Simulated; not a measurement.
# VOs (Pm-3m): convergence with scf convergence dr2 threshold

Aim: find how far scf convergence dr2 threshold must go before the results for VOs settle, at r2SCAN. This setting moves, with any that are tied to it; all else stays.

Program: an electronic-structure code. These are calculated values, not measurements. Logs are shortened: lines on timing, memory, paths and dates and some standing lists are left out, and cuts for length are marked.

### 1 The crystal as given

It takes space group Pm-3m (No. 221, cubic). The conventional cell has a = 3.017 Å, b = 3.017 Å, c = 3.017 Å, α = 90.00°, β = 90.00°, γ = 90.00°. Around Os (site symmetry m-3m) lie 8 V at 2.61 Å. Around V (site symmetry m-3m) lie 8 Os at 2.61 Å.

The cell comes from a database or a generator and needn't be the stable form of this composition.

### 2 With scf convergence dr2 threshold 0.01

Input file input.yaml:

```yaml
crystal:
  lattice:
    - [3.01657359, 0.0, 0.0]
    - [0.0, 3.01657359, 0.0]
    - [0.0, 0.0, 3.01657359]
  atoms:
    - { symbol: Os, position: [0.5, 0.5, 0.5], spin: 1.0 }
    - { symbol: V, position: [0.0, 0.0, 0.0], spin: 2.0 }
hamiltonian:
  xc: r2scan
  pseudopotentials: { kind: nc }
magnetization:
  spin_polarized: true
kpoints:
  mp_grid: { grid: [7, 7, 7] }
scf:
  occupations: { method: gaussian, width: 0.1 }
  convergence: { dr2_threshold: 0.01 }
output:
  forces: true
  stress: true
  eigenvalues: true
```

Potentials or basis: NC.

The run is started by

```console
dft run input.yaml --threads 2 --pin off --max-ram 5632MiB --backend cpu --events-out ev --progress --plain --runs-dir out
```

Run time: 10 s. Hardware: 2 threads of Arm Neoverse V2, shared host; peak memory 0.54 GiB.

Results:

```yaml
Free_energy: -5371.8904 eV
Pressure: -2.3 GPa
Band_gap_on_the_k_mesh: none (metal or under the smearing width)
Net_moment: 0.73 μB per cell
Absolute_moment: 1.08 μB per cell
Site_moments: Os -0.15; V +0.82 μB
```

### 3 With scf convergence dr2 threshold 0.001

Changes to input.yaml since step 2:

```diff
@@ -17,3 +17,3 @@
   occupations: { method: gaussian, width: 0.1 }
-  convergence: { dr2_threshold: 0.01 }
+  convergence: { dr2_threshold: 0.001 }
 output:
```

Potentials or basis: NC.

The run is started by

```console
dft run input.yaml --threads 2 --pin off --max-ram 5632MiB --backend cpu --events-out ev --progress --plain --runs-dir out
```

Wall time 10 s (2 threads of Arm Neoverse V2, shared host); peak memory 0.54 GiB.

What came out:

* Free energy: -5371.8906 eV
* Pressure: -2.3 GPa
* Band gap on the k mesh: none (metal or under the smearing width)
* Net moment: 0.71 μB per cell
* Absolute moment: 1.07 μB per cell
* Site moments: Os -0.16; V +0.80 μB

### 4 With scf convergence dr2 threshold 0.0001

Changes to input.yaml since step 3:

```diff
@@ -17,3 +17,3 @@
   occupations: { method: gaussian, width: 0.1 }
-  convergence: { dr2_threshold: 0.001 }
+  convergence: { dr2_threshold: 0.0001 }
 output:
```

The run is started by

```console
dft run input.yaml --threads 2 --pin off --max-ram 5632MiB --backend cpu --events-out ev --progress --plain --runs-dir out
```

It took 11 s on 2 threads of Arm Neoverse V2, shared host; peak memory 0.55 GiB.

Results:

```yaml
Free_energy: -5371.8906 eV
Pressure: -2.4 GPa
Band_gap_on_the_k_mesh: none (metal or under the smearing width)
Net_moment: 0.70 μB per cell
Absolute_moment: 1.05 μB per cell
Site_moments: Os -0.15; V +0.79 μB
```

### 5 With scf convergence dr2 threshold 1e-05

Changes to input.yaml since step 4:

```diff
@@ -17,3 +17,3 @@
   occupations: { method: gaussian, width: 0.1 }
-  convergence: { dr2_threshold: 0.0001 }
+  convergence: { dr2_threshold: 1.0e-05 }
 output:
```

The run is started by

```console
dft run input.yaml --threads 2 --pin off --max-ram 5632MiB --backend cpu --events-out ev --progress --plain --runs-dir out
```

Wall time 10 s (2 threads of Arm Neoverse V2, shared host); peak memory 0.55 GiB.

Results:

* Free energy: -5371.8906 eV
* Pressure: -2.4 GPa
* Band gap on the k mesh: none (metal or under the smearing width)
* Net moment: 0.70 μB per cell
* Absolute moment: 1.05 μB per cell
* Site moments: Os -0.15; V +0.79 μB

### 6 With scf convergence dr2 threshold 1e-06

Changes to input.yaml since step 5:

```diff
@@ -17,3 +17,3 @@
   occupations: { method: gaussian, width: 0.1 }
-  convergence: { dr2_threshold: 1.0e-05 }
+  convergence: { dr2_threshold: 1.0e-06 }
 output:
```

Potentials or basis: NC.

The run is started by

```console
dft run input.yaml --threads 2 --pin off --max-ram 5632MiB --backend cpu --events-out ev --progress --plain --runs-dir out
```

Wall time 9.7 s (2 threads of Arm Neoverse V2, shared host); peak memory 0.55 GiB.

Results (log left out):

```
Free energy            : -5371.8906 eV
Pressure               : -2.4 GPa
Band gap on the k mesh : none (metal or under the smearing width)
Net moment             : 0.70 μB per cell
Absolute moment        : 1.05 μB per cell
Site moments           : Os -0.15; V +0.79 μB
```

### 7 With scf convergence dr2 threshold 1e-07

Changes to input.yaml since step 6:

```diff
@@ -17,3 +17,3 @@
   occupations: { method: gaussian, width: 0.1 }
-  convergence: { dr2_threshold: 1.0e-06 }
+  convergence: { dr2_threshold: 1.0e-07 }
 output:
```

The run is started by

```console
dft run input.yaml --threads 2 --pin off --max-ram 5632MiB --backend cpu --events-out ev --progress --plain --runs-dir out
```

It took 9.9 s on 2 threads of Arm Neoverse V2, shared host; peak memory 0.55 GiB.

The run converged. Its results:

```
Free energy            : -5371.8906 eV
Pressure               : -2.4 GPa
Band gap on the k mesh : none (metal or under the smearing width)
Net moment             : 0.70 μB per cell
Absolute moment        : 1.05 μB per cell
Site moments           : Os -0.15; V +0.79 μB
```

### 8 With scf convergence dr2 threshold 1e-09

Changes to input.yaml since step 7:

```diff
@@ -17,3 +17,3 @@
   occupations: { method: gaussian, width: 0.1 }
-  convergence: { dr2_threshold: 1.0e-07 }
+  convergence: { dr2_threshold: 1.0e-09 }
 output:
```

The run is started by

```console
dft run input.yaml --threads 2 --pin off --max-ram 5632MiB --backend cpu --events-out ev --progress --plain --runs-dir out
```

It took 10 s on 2 threads of Arm Neoverse V2, shared host; peak memory 0.55 GiB.

The run converged. Its results:

```
Free energy            : -5371.8906 eV
Pressure               : -2.4 GPa
Band gap on the k mesh : none (metal or under the smearing width)
Net moment             : 0.70 μB per cell
Absolute moment        : 1.05 μB per cell
Site moments           : Os -0.15; V +0.79 μB
```

### 9 With scf convergence dr2 threshold 1e-11

Changes to input.yaml since step 8:

```diff
@@ -17,3 +17,3 @@
   occupations: { method: gaussian, width: 0.1 }
-  convergence: { dr2_threshold: 1.0e-09 }
+  convergence: { dr2_threshold: 1.0e-11 }
 output:
```

Potentials or basis: NC.

The run is started by

```console
dft run input.yaml --threads 2 --pin off --max-ram 5632MiB --backend cpu --events-out ev --progress --plain --runs-dir out
```

Log:

```text
Warning: RAYON_NUM_THREADS=2 ignored (pool sized by the plan → 2); use --threads N
Engine: dft, aarch64-unknown-linux-gnu
Pseudopotentials: kind: nc
Pseudopotential: Os, nc, valence charge 16, recommended cutoff 1100 eV (normal), Os.nc.paw
Pseudopotential: V, nc, valence charge 13, recommended cutoff 1257.2 eV (normal), V.nc.paw
Functional definition: r2SCAN
  parameter k0 = 0.174
  parameter k1 = 0.065
  parameter a1 = 4.9479
  exchange = r2scan_x(k0 = k0, k1 = k1, a1 = a1)
  correlation = r2scan_c
Crystal: 2 atoms, lattice volume = 27.450 Å³
Basis set: ecut = 1257.2 eV, 2801 PW (Γ), exchange–correlation on 144×144×144 points (64 copies of the dense FFT grid, shifted against one another)
Bands: 20, of which v1, the nominal top of the filled ones, is band 15 counted from 1 (14 counted from 0)
Symmetry: 48 space group operations
Space group: Pm-3m (ITA 221), of the structure as read, at distance tolerance 3.0e-5 Å
Magnetic group: BNS 221.92 (UNI 1594), of the structure as read, at distance tolerance 3.0e-5 Å
k-points: 20 of 343
Non-local potential: Os, projectors of the file, l = 0: 2, l = 1: 2, l = 2: 2, l = 3: 2
Non-local potential: V, projectors of the file, l = 0: 2, l = 1: 2, l = 2: 2, l = 3: 1
Initial density: superposition of atomic densities (chi_scale 0.1, normalization cell)
Starting moments: Σ|m| = 3 μB on 2 of 2 sites
Initial wavefunctions: pseudopotential atomic-orbital guess
Functional: x = r2scan, c = r2scan; τ floored in thin density (d = 2e-4 eV/Å³)
SCF iter   1: F=—  HF=-5371.585971 eV  |F-HF|=—  |Δ(HF+E_count)|=         —  Δρ=1.16e-1 (↑1.16e-1 ↓5.83e-2)  dr2=1.65e0  dr2_τ=1.10e0  dr2_m=1.59e0  M=0.964 μB ∫|m|=1.032 μB  β_m=0.30  ethr=3.10e-3  ⟨swp⟩=5.7  Hψ=3741  notcnv=0
preconditioner: auto → none  [metal: Δε(μ)=0.017 eV  Ē_g=6.582 eV  σ=0.100 eV  W_gap=0.10  n_scr=6 (ndim 8)  ℏωp=25.6 eV  f_vac=0.000  D(μ)=1.57/eV (n_scr^D=18)  sad-step TF]
SCF iter   2: F=—  HF=-5371.624541 eV  |F-HF|=—  |Δ(HF+E_count)|=   3.86e-2  Δρ=7.63e-2 (↑7.63e-2 ↓4.61e-2)  dr2=6.13e-1  dr2_τ=1.45e-1  dr2_m=7.76e-1  M=0.939 μB ∫|m|=1.058 μB  β_m=0.30  ethr=3.10e-3  ⟨swp⟩=3.1  Hψ=1648  notcnv=0  defer=35  κ⁻¹=1.0e0(r=1)
[... 24 lines left out ...]
SCF converged after 22 iterations
Magnetization: 0.7003 μB (14.8501 up, 14.1499 down)
Absolute magnetization: 1.0521 μB (∫|ρ↑−ρ↓|)
Spin contamination: 0.0464 ħ² per cell (⟨S²⟩ above its minimum at these occupations)
Per-site moments (μB) at R_I (Å): [(-0.15372758070305076, 1.077627111546655), (0.7928834802764096, 1.077627111546655)]
Free energy (F): -5371.890628 eV
Harris-Foulkes:  -5371.890628 eV  (|F-HF|=1.82e-12)
Internal energy: -5371.881267 eV  (E = F + TS)
E sigma→0 (E₀):  -5371.885947 eV
Entropy (-TS):   -0.009361 eV (-4.681 meV/atom)
Fermi energy:    22.001884 eV
--- Per-component energies (eV) ---
  E_band       = -249.093460
  E_kinetic    = 1595.764651
  E_local      = -2673.712328  (includes V_loc(G=0)·N_el)
  E_nonlocal   = 215.708727
  E_hartree    = 699.578155
  E_xc         = -1534.913949
  E_vxc        = -836.239969  (∫ρ·V_xc dr)
  E_vtau       = 50.229155  (kinetic-family band-sum trace: ∫τ·v_τ [+ j·A + Jᵃ·Aᵃ] dr)
  E_ewald      = -3674.306523
  E_smearing   = -0.009361  (= −TS)
  E_closure    = -0.000000  (closes the sum)
  Σ components = -5371.890628   (vs F -5371.890628, Δ=0.00e0)
--- Forces (eV/Å), atoms counted from 1 ---
  atom   1  Os     0.00000000    -0.00000000     0.00000000
  atom   2  V      0.00000000    -0.00000000    -0.00000000
  max |Σ_I F_I| component: 1.91e-29 eV/Å
--- Stress (GPa, compression-positive) ---
       -2.396556       0.000000       0.000000
        0.000000      -2.396556       0.000000
        0.000000       0.000000      -2.396556
  P = ⅓ Tr σ = -2.3966 GPa (-23.966 kbar)
--- Band table (eV; the first three rows and the last of 40) ---
  k-point 0 ↑: bands = ["-66.5506", "-45.9884", "-25.2334", "-25.2334", "-25.2334", "-18.6062", "-18.6062", "-18.6062", "11.9777", "15.6517", "15.6517", "19.6698", "19.6698", "19.6698", "22.8422", "22.8422", "24.3062", "24.3062", "24.3062", "30.8586"]
  k-point 1 ↑: bands = ["-66.5489", "-45.9861", "-25.2694", "-25.2274", "-25.2274", "-18.6430", "-18.6089", "-18.6089", "12.4503", "15.8861", "15.9943", "19.6210", "19.6210", "19.8586", "22.4042", "22.9968", "23.4664", "23.4664", "24.0283", "29.3199"]
  k-point 2 ↑: bands = ["-66.5452", "-45.9811", "-25.3496", "-25.2138", "-25.2138", "-18.7250", "-18.6151", "-18.6151", "13.6889", "16.5439", "16.7985", "19.5660", "19.5660", "20.4016", "21.3046", "22.0637", "22.0637", "23.2889", "23.3690", "26.6132"]
  k-point 19 ↓: bands = ["-66.6285", "-44.9646", "-25.5190", "-25.5157", "-25.5157", "-17.7433", "-17.7433", "-17.7364", "16.9151", "17.1363", "17.1363", "19.5388", "19.7468", "19.7468", "23.2400", "23.2400", "24.0543", "24.0543", "29.0945", "31.2773"]
```

Wall time 12 s (2 threads of Arm Neoverse V2, shared host); peak memory 0.55 GiB.

Results:

```yaml
Free_energy: -5371.8906 eV
Pressure: -2.4 GPa
Band_gap_on_the_k_mesh: none (metal or under the smearing width)
Net_moment: 0.70 μB per cell
Absolute_moment: 1.05 μB per cell
Site_moments: Os -0.15; V +0.79 μB
```

### 10 The series at a glance

| scf convergence dr2 threshold | energy less the tightest run, at zero smearing (meV/atom) | pressure (GPa) | absolute moment (μB) | SCF cycles | CPU time (s) | peak memory (GiB) |
| --- | --- | --- | --- | --- | --- | --- |
| 0.01 | 0.14 | -2.26 | 1.08 | 11 | 20 | 0.54 |
| 0.001 | 0.02 | -2.34 | 1.07 | 13 | 20 | 0.54 |
| 0.0001 | 0.00 | -2.39 | 1.05 | 15 | 22 | 0.55 |
| 1e-05 | 0.00 | -2.39 | 1.05 | 15 | 20 | 0.55 |
| 1e-06 | 0.00 | -2.39 | 1.05 | 17 | 19 | 0.55 |
| 1e-07 | 0.00 | -2.40 | 1.05 | 18 | 19 | 0.55 |
| 1e-09 | 0.00 | -2.40 | 1.05 | 19 | 19 | 0.55 |
| 1e-11 | 0.00 | -2.40 | 1.05 | 22 | 23 | 0.55 |

Against the tightest run, the energy stays within 1 meV/atom from 0.01 on; the pressure stays within 0.1 GPa from 0.001 on; the absolute moment stays within 0.02 μB from 0.001 on. The tightest run that finished is the yardstick and may itself not be fully converged.

Caveats: the magnetic or orbital state may not be the lowest; the potentials were made for another functional, which shifts forces and pressure; the starting moments weren't kept.
